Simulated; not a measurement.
# GePt2: a closer look at a trial structure, part 2 of 3

The task, for GePt2: see whether it has a gap, which orbitals make up the states near it and how charge is shared, tighten the relaxation and compute its phonons.

DFT PBE, scalar-relativistic, plane waves, PAW.

### Step 3. Relaxing to 0.001 eV/Å, on the response runs' mesh and smearing

File input.yaml:

```yaml
crystal:
  lattice:
    - [6.8148714719, 0.0, 0.0]
    - [-3.407435736, 5.9018518182, 0.0]
    - [0.0, 0.0, 3.5484608578]
  atoms:
    - { symbol: Ge, position: [0.6666666667, 0.3333333333, 0.0] }
    - { symbol: Ge, position: [0.3333333333, 0.6666666667, 0.0] }
    - { symbol: Ge, position: [0.0, 0.0, 0.5] }
    - { symbol: Pt, position: [0.6226308153, 0.0, 0.5] }
    - { symbol: Pt, position: [0.3773691847, 0.3773691847, 0.5] }
    - { symbol: Pt, position: [0.0, 0.6226308153, 0.5] }
    - { symbol: Pt, position: [0.0, 0.28443776, 0.0] }
    - { symbol: Pt, position: [0.71556224, 0.71556224, 0.0] }
    - { symbol: Pt, position: [0.28443776, 0.0, 0.0] }
basis:
  ecutwfc: 420
kpoints:
  mp_grid: { grid: [6, 6, 12] }
hamiltonian:
  xc: pbe
scf:
  occupations: { method: fermi_dirac, width: 0.15 }
output:
  forces: true
  stress: true
  eigenvalues: true
relax:
  adjacent_minimum: "off"
  f_tol: 0.001
  max_steps: 60
  cell: { stress_tol: 0.01 }
```

On the command line:

```
$ dft run input.yaml --threads 1 --pin off --max-ram 2560MiB --backend cpu --events-out ev --progress --plain --runs-dir out
```

Output:

```text
Warning: RAYON_NUM_THREADS=1 ignored (pool sized by the plan → 1); use --threads N
band count auto-derived: 91 (N_el = 150.0; filled up to band 75; 90 by the electrons, moments and atoms)
Engine: dft, x86_64-unknown-linux-gnu
Pseudopotentials: kind: paw
Pseudopotential: Ge, paw, valence charge 14, recommended cutoff 420 eV (normal), Ge.paw
Pseudopotential: Pt, paw, valence charge 18, recommended cutoff 420 eV (normal), Pt.paw
Functional definition: PBE
  parameter kappa = 0.804
  parameter beta = 0.06672455060314922
  exchange = pbe_x(kappa = kappa, mu = beta*pi^2/3)
  correlation = pbe_c(beta = beta)
Crystal: 9 atoms, lattice volume = 142.720 Å³
Basis set: ecut = 420 eV, 2807 PW (Γ), exchange–correlation on 96×96×48 points (8 copies of the dense FFT grid, shifted against one another)
Bands: 91, of which v1, the nominal top of the filled ones, is band 75 counted from 1 (74 counted from 0)
Symmetry: 12 space group operations
Space group: P-62m (ITA 189), of the structure as read, at distance tolerance 5.2e-5 Å
k-points: 49 of 432 (time reversal used)
Non-local potential: Ge, projectors of the file, l = 0: 2, l = 1: 2, l = 2: 3, l = 3: 1
Non-local potential: Pt, projectors of the file, l = 0: 3, l = 1: 2, l = 2: 2, l = 3: 1
PAW form: soft (Blöchl's): semilocal exchange-correlation on the pseudo side does not see the compensation charge
PAW one-centre angular grid: Ge, 590 points (default); XC on 64 Gauss nodes
PAW one-centre angular grid: Pt, 590 points (default); XC on 64 Gauss nodes
Initial density: superposition of atomic densities (neutral atoms: chi_scale 0, normalization atom), corrected by the library's trained network
Initial wavefunctions: pseudopotential atomic-orbital guess
Functional: x = pbe(κ = 0.804, μ = 0.2195149727645171), c = pbe(β = 0.06672455060314922)
SCF iter   1: F=—  HF=-88026.219057 eV  |F-HF|=—  |Δ(HF+E_count)|=         —  Δρ=5.31e-3  dr2=2.85e-2  ethr=1.77e-3  ⟨swp⟩=5.1  Hψ=14669  notcnv=0  defer=84
preconditioner: auto → Kerker (q_TF=auto, 2.751 Å⁻¹)  [metal: Δε(μ)=0.031 eV  Ē_g=15.021 eV  σ=0.150 eV  W_gap=0.05  n_scr=44 (ndim 8)  ℏωp=31.4 eV  f_vac=0.000  D(μ)=1.96/eV (n_scr^D=6)]
SCF iter   2: F=—  HF=-88026.221376 eV  |F-HF|=—  |Δ(HF+E_count)|=   2.32e-3  Δρ=2.96e-3  dr2=1.06e-2  ethr=1.90e-5  ⟨swp⟩=2.0  Hψ=6188  notcnv=0  defer=74
SCF iter   3: F=—  HF=-88026.220075 eV  |F-HF|=—  |Δ(HF+E_count)|=   1.30e-3  Δρ=4.39e-4  dr2=4.93e-4  ethr=7.09e-6  ⟨swp⟩=2.0  Hψ=5920  notcnv=0  defer=74
SCF iter   4: F=—  HF=-88026.219981 eV  |F-HF|=—  |Δ(HF+E_count)|=   9.44e-5  Δρ=1.72e-4  dr2=6.28e-5  ethr=3.29e-7  ⟨swp⟩=2.0  Hψ=6511  notcnv=0  defer=74
SCF iter   5: F=—  HF=-88026.219936 eV  |F-HF|=—  |Δ(HF+E_count)|=   4.44e-5  Δρ=7.06e-5  dr2=1.33e-5  ethr=4.19e-8  ⟨swp⟩=2.0  Hψ=6554  notcnv=0  defer=74
SCF iter   6: F=—  HF=-88026.219934 eV  |F-HF|=—  |Δ(HF+E_count)|=   2.14e-6  Δρ=2.46e-5  dr2=9.53e-7  ethr=8.90e-9  ⟨swp⟩=2.0  Hψ=6725  notcnv=0  defer=74
SCF iter   7: F=-88026.219934 eV  HF=-88026.219934 eV  |F-HF|=2.95e-8  |Δ(HF+E_count)|=   2.60e-8  Δρ=4.52e-6  dr2=4.89e-8  ethr=6.67e-11  ⟨swp⟩=7.2  Hψ=17557  notcnv=0
SCF 1 converged in 7 iterations: F = -88026.219934 eV  dr2 = 4.89e-8
relax step   1: F+E_penalty+E_count = -88026.21993419 eV  Δ(F+E_penalty+E_count) = +0.000e0 eV  max|allowed force component| = 2.091e-2 eV/Å  Δτ_max = 0.0000 Å  P = +0.120 GPa  Ω = 142.720 Å³  (7 SCF iters, dr2 threshold 1.00e-7 eV, accepted)
Crystal: 9 atoms, lattice volume = 142.896 Å³
Initial density: handed on by an earlier stage of this run
Initial wavefunctions: those handed on with the density
iter 1 solved again at ethr=3.37e-8 eV; its pass at ethr=3.10e-3 eV (dr2=5.06e-5 eV) is discarded
SCF iter   1: F=—  HF=-88026.219941 eV  |F-HF|=—  |Δ(HF+E_count)|=         —  Δρ=2.32e-4  dr2=5.44e-5  ethr=3.37e-8  ⟨swp⟩=2.5  Hψ=16784  notcnv=0
preconditioner: auto → Kerker (q_TF=auto, 2.750 Å⁻¹)  [metal: Δε(μ)=0.049 eV  Ē_g=15.005 eV  σ=0.150 eV  W_gap=0.08  n_scr=44 (ndim 8)  ℏωp=31.4 eV  f_vac=0.000  D(μ)=1.96/eV (n_scr^D=6)]
SCF iter   2: F=—  HF=-88026.219918 eV  |F-HF|=—  |Δ(HF+E_count)|=   2.27e-5  Δρ=1.28e-4  dr2=1.70e-5  ethr=3.37e-8  ⟨swp⟩=1.0  Hψ=4459  notcnv=0
SCF iter   3: F=—  HF=-88026.219911 eV  |F-HF|=—  |Δ(HF+E_count)|=   7.23e-6  Δρ=2.49e-5  dr2=1.26e-6  ethr=1.13e-8  ⟨swp⟩=2.6  Hψ=7183  notcnv=0
SCF iter   4: F=—  HF=-88026.219910 eV  |F-HF|=—  |Δ(HF+E_count)|=   4.59e-7  Δρ=9.28e-6  dr2=1.95e-7  ethr=8.43e-10  ⟨swp⟩=2.0  Hψ=6330  notcnv=0
iter 5 did not close the SCF: its close was put off for the readings that it lacked (scf_convergence_deferred on its scf_iter line)
SCF iter   5: F=-88026.219910 eV  HF=-88026.219910 eV  |F-HF|=1.99e-8  |Δ(HF+E_count)|=   3.90e-8  Δρ=3.49e-6  dr2=2.69e-8  ethr=1.30e-10  ⟨swp⟩=2.2  Hψ=6161  notcnv=0
SCF iter   6: F=-88026.219910 eV  HF=-88026.219910 eV  |F-HF|=8.00e-10  |Δ(HF+E_count)|=   3.64e-9  Δρ=6.82e-7  dr2=1.05e-9  ethr=1.79e-11  ⟨swp⟩=2.0  Hψ=13171  notcnv=0
SCF 2 converged in 6 iterations: F = -88026.219910 eV  dr2 = 1.05e-9
relax step   2: F+E_penalty+E_count = -88026.21991022 eV  Δ(F+E_penalty+E_count) = +2.397e-5 eV  max|allowed force component| = 6.414e-3 eV/Å  Δτ_max = 0.0019 Å  P = -0.118 GPa  Ω = 142.896 Å³  energy of the carried Pulay correction = -7.210e-5 eV  (6 SCF iters, dr2 threshold 4.81e-8 eV, accepted)
Crystal: 9 atoms, lattice volume = 142.812 Å³
iter 1 solved again at ethr=3.76e-9 eV; its pass at ethr=3.10e-3 eV (dr2=5.64e-6 eV) is discarded
SCF iter   1: F=—  HF=-88026.220017 eV  |F-HF|=—  |Δ(HF+E_count)|=         —  Δρ=7.05e-5  dr2=6.79e-6  ethr=3.76e-9  ⟨swp⟩=2.0  Hψ=16732  notcnv=0
preconditioner: auto → Kerker (q_TF=auto, 2.751 Å⁻¹)  [metal: Δε(μ)=0.046 eV  Ē_g=15.011 eV  σ=0.150 eV  W_gap=0.08  n_scr=44 (ndim 8)  ℏωp=31.4 eV  f_vac=0.000  D(μ)=1.96/eV (n_scr^D=6)]
SCF iter   2: F=—  HF=-88026.219989 eV  |F-HF|=—  |Δ(HF+E_count)|=   2.84e-5  Δρ=3.96e-5  dr2=2.28e-6  ethr=3.76e-9  ⟨swp⟩=1.0  Hψ=4459  notcnv=0
SCF iter   3: F=—  HF=-88026.219988 eV  |F-HF|=—  |Δ(HF+E_count)|=   4.49e-7  Δρ=8.15e-6  dr2=1.49e-7  ethr=1.52e-9  ⟨swp⟩=2.7  Hψ=6834  notcnv=0
iter 4 did not close the SCF: its close was put off for the readings that it lacked (scf_convergence_deferred on its scf_iter line)
SCF iter   4: F=-88026.219988 eV  HF=-88026.219988 eV  |F-HF|=1.46e-8  |Δ(HF+E_count)|=   5.55e-8  Δρ=3.27e-6  dr2=2.06e-8  ethr=9.97e-11  ⟨swp⟩=2.0  Hψ=6625  notcnv=0
iter 5 did not close the SCF: its close was put off for the readings that it lacked (scf_convergence_deferred on its scf_iter line)
SCF iter   5: F=-88026.219988 eV  HF=-88026.219988 eV  |F-HF|=1.08e-9  |Δ(HF+E_count)|=   5.62e-9  Δρ=1.16e-6  dr2=2.05e-9  ethr=1.37e-11  ⟨swp⟩=2.0  Hψ=6794  notcnv=0
SCF iter   6: F=-88026.219988 eV  HF=-88026.219988 eV  |F-HF|=7.28e-11  |Δ(HF+E_count)|=  2.47e-10  Δρ=2.26e-7  dr2=1.09e-10  ethr=1.37e-12  ⟨swp⟩=1.5  Hψ=10898  notcnv=0
SCF 3 converged in 6 iterations: F = -88026.219988 eV  dr2 = 1.09e-10
relax step   3: F+E_penalty+E_count = -88026.21998813 eV  Δ(F+E_penalty+E_count) = -7.791e-5 eV  max|allowed force component| = 3.999e-3 eV/Å  Δτ_max = 0.0006 Å  P = -0.011 GPa  Ω = 142.812 Å³  energy of the carried Pulay correction = -3.749e-5 eV  (6 SCF iters, dr2 threshold 3.49e-8 eV, accepted)
[... 10 lines left out ...]
relax step   4: F+E_penalty+E_count = -88026.21998637 eV  Δ(F+E_penalty+E_count) = +1.763e-6 eV  max|allowed force component| = 1.007e-2 eV/Å  Δτ_max = 0.0028 Å  P = -0.057 GPa  Ω = 142.810 Å³  energy of the carried Pulay correction = -3.660e-5 eV  (6 SCF iters, dr2 threshold 1.20e-9 eV, rejected (line search))
[... 11 lines left out ...]
relax step   5: F+E_penalty+E_count = -88026.22001740 eV  Δ(F+E_penalty+E_count) = -2.927e-5 eV  max|allowed force component| = 1.171e-3 eV/Å  Δτ_max = 0.0014 Å  P = -0.002 GPa  Ω = 142.789 Å³  energy of the carried Pulay correction = -2.835e-5 eV  (8 SCF iters, accepted)
[... 11 lines left out ...]
relax step   6: F+E_penalty+E_count = -88026.22002318 eV  Δ(F+E_penalty+E_count) = -5.778e-6 eV  max|allowed force component| = 1.640e-4 eV/Å  Δτ_max = 0.0008 Å  P = +0.000 GPa  Ω = 142.784 Å³  energy of the carried Pulay correction = -2.605e-5 eV  (7 SCF iters, dr2 threshold 8.57e-11 eV, accepted)
Initial wavefunctions: pseudopotential atomic-orbital guess (no wavefunctions were taken with the density)
iter 1 solved again at ethr=7.85e-8 eV; its pass at ethr=3.10e-3 eV (dr2=1.18e-4 eV) is discarded
SCF iter   1: F=—  HF=-88026.220088 eV  |F-HF|=—  |Δ(HF+E_count)|=         —  Δρ=2.19e-6  dr2=1.46e-9  ethr=7.85e-8  ⟨swp⟩=3.0  Hψ=24987  notcnv=0
eigensolver tolerance schedule: the retry pair's looser diagonalisation over-reported the residual by 80815.71 of it (diagonalisation noise at an unbounded share of the residual, at the tolerance the schedule requests for it); recorded, not acted on — ethr = c·dr2/N_el stays at c = 1.0e-1
SCF iter   2: F=—  HF=-88026.220050 eV  |F-HF|=—  |Δ(HF+E_count)|=   3.79e-5  Δρ=1.11e-6  dr2=3.64e-10  ethr=1.00e-12  ⟨swp⟩=3.4  Hψ=11083  notcnv=0
SCF iter   3: F=—  HF=-88026.220050 eV  |F-HF|=—  |Δ(HF+E_count)|=  1.89e-10  Δρ=5.80e-7  dr2=9.56e-11  ethr=1.00e-12  ⟨swp⟩=2.0  Hψ=4970  notcnv=0
SCF iter   4: F=—  HF=-88026.220050 eV  |F-HF|=—  |Δ(HF+E_count)|=  7.28e-11  Δρ=7.07e-8  dr2=3.66e-12  ethr=1.00e-12  ⟨swp⟩=1.0  Hψ=4459  notcnv=0
iter 5 did not close the SCF: its close was put off for the readings that it lacked (scf_convergence_deferred on its scf_iter line)
SCF iter   5: F=-88026.220050 eV  HF=-88026.220050 eV  |F-HF|=2.91e-11  |Δ(HF+E_count)|=  2.91e-11  Δρ=2.09e-8  dr2=7.30e-13  ethr=1.00e-12  ⟨swp⟩=1.0  Hψ=4459  notcnv=0
iter 6 did not close the SCF: its close was put off for the readings that it lacked (scf_convergence_deferred on its scf_iter line)
SCF iter   6: F=-88026.220050 eV  HF=-88026.220050 eV  |F-HF|=1.46e-11  |Δ(HF+E_count)|=  1.46e-11  Δρ=7.37e-9  dr2=1.04e-13  ethr=1.00e-12  ⟨swp⟩=1.0  Hψ=4459  notcnv=0
iter 7 did not close the SCF: its close was put off for the readings that it lacked (scf_convergence_deferred on its scf_iter line)
SCF iter   7: F=-88026.220050 eV  HF=-88026.220050 eV  |F-HF|=4.37e-11  |Δ(HF+E_count)|=  4.37e-11  Δρ=4.04e-9  dr2=4.53e-14  ethr=1.00e-12  ⟨swp⟩=1.0  Hψ=4459  notcnv=0
iter 8 did not close the SCF: its close was put off for the readings that it lacked (scf_convergence_deferred on its scf_iter line)
SCF iter   8: F=-88026.220050 eV  HF=-88026.220050 eV  |F-HF|=1.46e-11  |Δ(HF+E_count)|=  4.37e-11  Δρ=1.53e-9  dr2=4.29e-15  ethr=1.00e-12  ⟨swp⟩=1.0  Hψ=4459  notcnv=0
SCF iter   9: F=-88026.220050 eV  HF=-88026.220050 eV  |F-HF|=1.46e-11  |Δ(HF+E_count)|=  2.91e-11  Δρ=3.19e-10  dr2=9.44e-17  ethr=1.00e-12  ⟨swp⟩=2.0  Hψ=11436  notcnv=0
SCF 7 converged in 9 iterations: F = -88026.220050 eV  dr2 = 9.44e-17
relax step   7: F+E_penalty+E_count = -88026.22005011 eV  Δ(F+E_penalty+E_count) = -2.693e-5 eV  max|allowed force component| = 1.632e-4 eV/Å  Δτ_max = 0.0000 Å  P = -0.000 GPa  Ω = 142.784 Å³  stress off target by 2.22e-3 GPa  SCF on the basis re-selected at this cell (its energy is not comparable with the rows above)  (9 SCF iters)
basis re-selected at this cell: Δ(F+E_penalty+E_count) = -2.693e-5 eV, ΔP = -0.000 GPa vs the last step (what re-selecting the basis moved, of the pressure what is left beyond the Pulay correction that the steps carried, after the strain that the cell walked since its last selection, with what the two solves' SCF thresholds leave and, on support functions, any second-order correction that the steps lacked; it is no measure of the basis error at this ecutwfc). This SCF's stress stands 2.22e-3 GPa from its target on what of the cell is left free (relax.cell.stress_tol is 1.00e-2 GPa) and its largest allowed force component is 1.63e-4 eV/Å (relax.f_tol is 1.00e-3 eV/Å): within both
SCF converged after 9 iterations
Free energy (F): -88026.220050 eV
Harris-Foulkes:  -88026.220050 eV  (|F-HF|=1.46e-11)
Internal energy: -88026.064102 eV  (E = F + TS)
E sigma→0 (E₀):  -88026.142076 eV
Entropy (-TS):   -0.155949 eV (-17.328 meV/atom)
Fermi energy:    19.257351 eV
--- Per-component energies (eV) ---
  E_band       = -1222.727231
  E_kinetic    = 4169.703536
  E_local      = -15625.063168  (includes V_loc(G=0)·N_el)
  E_nonlocal   = 2462.260477
  E_hartree    = 6232.303011
  E_xc         = -1798.891525
  E_vxc        = -2013.320177  (∫ρ·V_xc dr)
  E_paw        = -62791.327040  (= ΣΔE_a)
  E_vpaw       = -2680.916084  (= ΣTr[D̂ρ^β])
  E_aug_tail   = 0.002163  (compensation charges beyond the density's cutoff)
  E_ewald      = -20675.051555
  E_smearing   = -0.155949  (= −TS)
  E_closure    = 0.000000  (closes the sum)
  Σ components = -88026.220050   (vs F -88026.220050, Δ=0.00e0)
--- Forces (eV/Å), atoms counted from 1 ---
  atom   1  Ge    -0.00000000    -0.00000000     0.00000000
  atom   2  Ge    -0.00000000     0.00000000     0.00000000
  atom   3  Ge     0.00000000     0.00000000    -0.00000000
  atom   4  Pt    -0.00009695    -0.00000000    -0.00000000
  atom   5  Pt     0.00004848     0.00008396     0.00000000
  atom   6  Pt     0.00004848    -0.00008396     0.00000000
  atom   7  Pt    -0.00008159     0.00014131     0.00000000
  atom   8  Pt    -0.00008159    -0.00014131     0.00000000
  atom   9  Pt     0.00016317     0.00000000    -0.00000000
  max |Σ_I F_I| component: 1.63e-16 eV/Å
--- Stress (GPa, compression-positive) ---
        0.000849       0.000000       0.000000
        0.000000       0.000849       0.000000
        0.000000       0.000000      -0.002224
  P = ⅓ Tr σ = -0.0002 GPa (-0.002 kbar)
--- Band table (eV; the first three rows and the last of 49) ---
  k-point 0: bands = ["-79.2709", "-79.2704", "-79.2704", "-78.8225", "-78.8225", "-78.8225", "-33.6222", "-33.6222", "-33.6191", "-33.6031", "-33.5778", "-33.5778", "-33.4195", "-33.4044", "-33.4044", "-33.1490", "-33.1490", "-33.1437", "-33.0843", "-33.0843", "-33.0712", "-33.0089", "-33.0089", "-33.0088", "-5.7358", "-5.7257", "-5.7257", "-5.7156", "-5.7111", "-5.7069", "-5.7069", "-5.6849", "-5.6849", "-5.6833", "-5.6833", "-5.6677", "-5.6677", "-5.6614", "-5.6614", "6.9779", "9.0760", "9.4432", "12.7594", "12.7594", "12.8431", "12.8431", "13.8753", "13.9126", "13.9126", "14.0813", "14.1989", "15.0672", "15.0672", "15.2064", "15.2064", "15.5629", "15.5629", "15.8661", "15.9556", "15.9556", "16.2711", "16.2711", "16.5202", "16.5202", "16.8366", "16.9203", "17.3617", "17.3617", "17.6614", "17.7655", "17.8110", "17.8110", "17.9486", "17.9486", "18.0279", "18.3076", "19.7329", "21.1386", "24.1131", "24.2231", "24.2231", "24.3460", "24.6280", "25.2764", "25.2764", "25.7250", "27.0463", "27.7621", "27.7621", "28.3750", "28.3750"]
  k-point 1: bands = ["-79.2709", "-79.2704", "-79.2704", "-78.8225", "-78.8225", "-78.8225", "-33.6223", "-33.6223", "-33.6186", "-33.6023", "-33.5778", "-33.5778", "-33.4195", "-33.4066", "-33.4066", "-33.1483", "-33.1483", "-33.1443", "-33.0843", "-33.0843", "-33.0729", "-33.0093", "-33.0086", "-33.0086", "-5.7343", "-5.7260", "-5.7260", "-5.7144", "-5.7099", "-5.7069", "-5.7069", "-5.6851", "-5.6851", "-5.6838", "-5.6838", "-5.6675", "-5.6675", "-5.6614", "-5.6614", "7.0624", "9.1164", "9.4666", "12.8297", "12.8297", "12.8978", "12.8978", "13.8331", "13.8902", "13.8902", "14.0807", "14.1977", "14.9480", "14.9480", "15.1746", "15.1746", "15.4584", "15.4584", "15.7842", "15.9825", "15.9825", "16.4239", "16.4239", "16.6493", "16.6493", "16.7620", "16.7678", "17.3655", "17.3655", "17.6115", "17.7079", "17.8510", "17.8510", "18.0096", "18.0096", "18.2418", "18.4767", "19.2597", "21.0713", "23.5624", "23.9655", "24.1985", "24.1985", "25.2921", "25.4118", "25.4118", "26.7074", "26.9660", "26.9660", "27.4812", "27.6906", "27.6906"]
  k-point 2: bands = ["-79.2709", "-79.2703", "-79.2703", "-78.8225", "-78.8225", "-78.8225", "-33.6227", "-33.6227", "-33.6170", "-33.6003", "-33.5779", "-33.5779", "-33.4196", "-33.4126", "-33.4126", "-33.1464", "-33.1464", "-33.1461", "-33.0844", "-33.0844", "-33.0776", "-33.0105", "-33.0076", "-33.0076", "-5.7302", "-5.7270", "-5.7270", "-5.7111", "-5.7067", "-5.7067", "-5.7067", "-5.6858", "-5.6858", "-5.6852", "-5.6852", "-5.6672", "-5.6672", "-5.6614", "-5.6614", "7.3107", "9.2286", "9.5320", "12.9971", "12.9971", "13.0497", "13.0497", "13.7165", "13.8162", "13.8162", "14.0262", "14.1972", "14.8427", "14.8427", "14.9505", "14.9505", "15.5138", "15.5138", "15.5470", "15.7975", "15.7975", "16.4350", "16.6993", "16.8259", "16.8259", "16.9260", "16.9260", "17.4043", "17.4043", "17.4664", "17.5735", "17.9785", "17.9785", "18.1333", "18.1333", "18.3212", "18.7663", "18.8314", "20.8633", "22.5595", "23.8119", "24.0686", "24.0686", "25.3127", "25.3127", "26.0664", "26.0664", "26.3152", "26.3152", "26.6193", "28.2991", "28.5299"]
  k-point 48: bands = ["-79.2706", "-79.2702", "-79.2702", "-78.8224", "-78.8224", "-78.8223", "-33.6241", "-33.6241", "-33.6097", "-33.5961", "-33.5766", "-33.5766", "-33.4401", "-33.4259", "-33.4259", "-33.1500", "-33.1500", "-33.1333", "-33.0914", "-33.0875", "-33.0875", "-33.0090", "-33.0070", "-33.0070", "-5.7308", "-5.7308", "-5.7136", "-5.7059", "-5.7059", "-5.6951", "-5.6951", "-5.6912", "-5.6896", "-5.6896", "-5.6880", "-5.6669", "-5.6637", "-5.6637", "-5.6609", "9.2707", "9.5169", "9.5169", "11.8747", "12.6215", "12.6215", "13.8632", "13.8632", "14.1846", "14.3641", "14.3951", "14.3951", "14.5722", "14.8241", "14.8241", "15.3153", "15.3426", "15.3426", "15.7156", "15.8134", "15.8134", "15.9756", "15.9756", "16.5257", "17.2608", "17.2608", "17.2706", "17.3035", "17.3035", "17.3445", "17.7738", "17.9884", "17.9884", "18.0914", "18.0950", "18.0950", "20.7716", "20.7716", "20.9911", "21.1035", "21.6675", "21.6675", "23.7839", "24.2415", "24.2415", "24.8652", "24.8652", "25.4461", "25.4890", "25.4890", "26.3652", "26.6312"]
--- Relaxed structure (6 steps of the walk, 5 accepted, 1 SCFs on fresh bases) ---
  F+E_penalty+E_count = -88026.22005011 eV   max|allowed force component| = 1.632e-4 eV/Å   (the final SCF, on the basis selected at the relaxed cell)
  cell:  # Å, volume = 142.7839 Å³
    - [6.8133700912750035, 2.8861217051374946e-11, 0.0]
    - [-3.406685045662496, 5.900551584414822, 0.0]
    - [0.0, 0.0, 3.5516041799045737]
  atoms:
    - { symbol: Ge, position: [0.6666666666666667, 0.3333333333333333, 0.0] }
    - { symbol: Ge, position: [0.33333333333333326, 0.6666666666666667, 0.0] }
    - { symbol: Ge, position: [-4.126459553929067e-21, 2.574281593886402e-21, 0.5] }
    - { symbol: Pt, position: [0.6222943815661942, 1.341435083526837e-20, 0.5] }
    - { symbol: Pt, position: [0.3777056184338059, 0.377705618433806, 0.5] }
    - { symbol: Pt, position: [5.551115123125783e-17, 0.6222943815661941, 0.5] }
    - { symbol: Pt, position: [0.0, 0.2838526769330387, 0.0] }
    - { symbol: Pt, position: [0.7161473230669613, 0.7161473230669613, 0.0] }
    - { symbol: Pt, position: [0.2838526769330387, 1.590178229582406e-20, 0.0] }
```

Run time: 6.9 min. Hardware: 1 thread of Intel Xeon at 2.70GHz, shared host; peak memory 0.74 GiB.

Step by step:

```
step  energy from step 1 (eV/cell)  largest force component (eV/Å)  pressure (GPa)  volume (Å³)
   1                        0.0000                          0.0209            0.12       142.72
   2                        0.0000                          0.0064           -0.12       142.90
   3                       -0.0001                          0.0040           -0.01       142.81
   4                       -0.0001                          0.0101           -0.06       142.81
   5                       -0.0001                          0.0012            0.00       142.79
   6                       -0.0001                          0.0002            0.00       142.78
   7                       -0.0001                          0.0002            0.00       142.78
```

Step 1 is the start. Step 7 repeats the geometry before it on a plane-wave basis chosen anew for that cell, so its energy need not be comparable with the rows above. Step 4 was tried and not accepted.

|  | before | after | change |
| --- | --- | --- | --- |
| a (Å) | 6.815 | 6.813 | 0.0 % |
| b (Å) | 6.815 | 6.813 | 0.0 % |
| c (Å) | 3.548 | 3.552 | +0.1 % |
| volume (Å³/atom) | 15.86 | 15.86 | 0.0 % |
| shortest distance (Å) | 2.455 | 2.457 | +0.1 % |
| space group (0.01 Å) | P-62m | P-62m | same |

Forces and stress were held to the start's 12 operations: a distortion of lower symmetry was not tested.

(Part 2 of 3 ends here.)
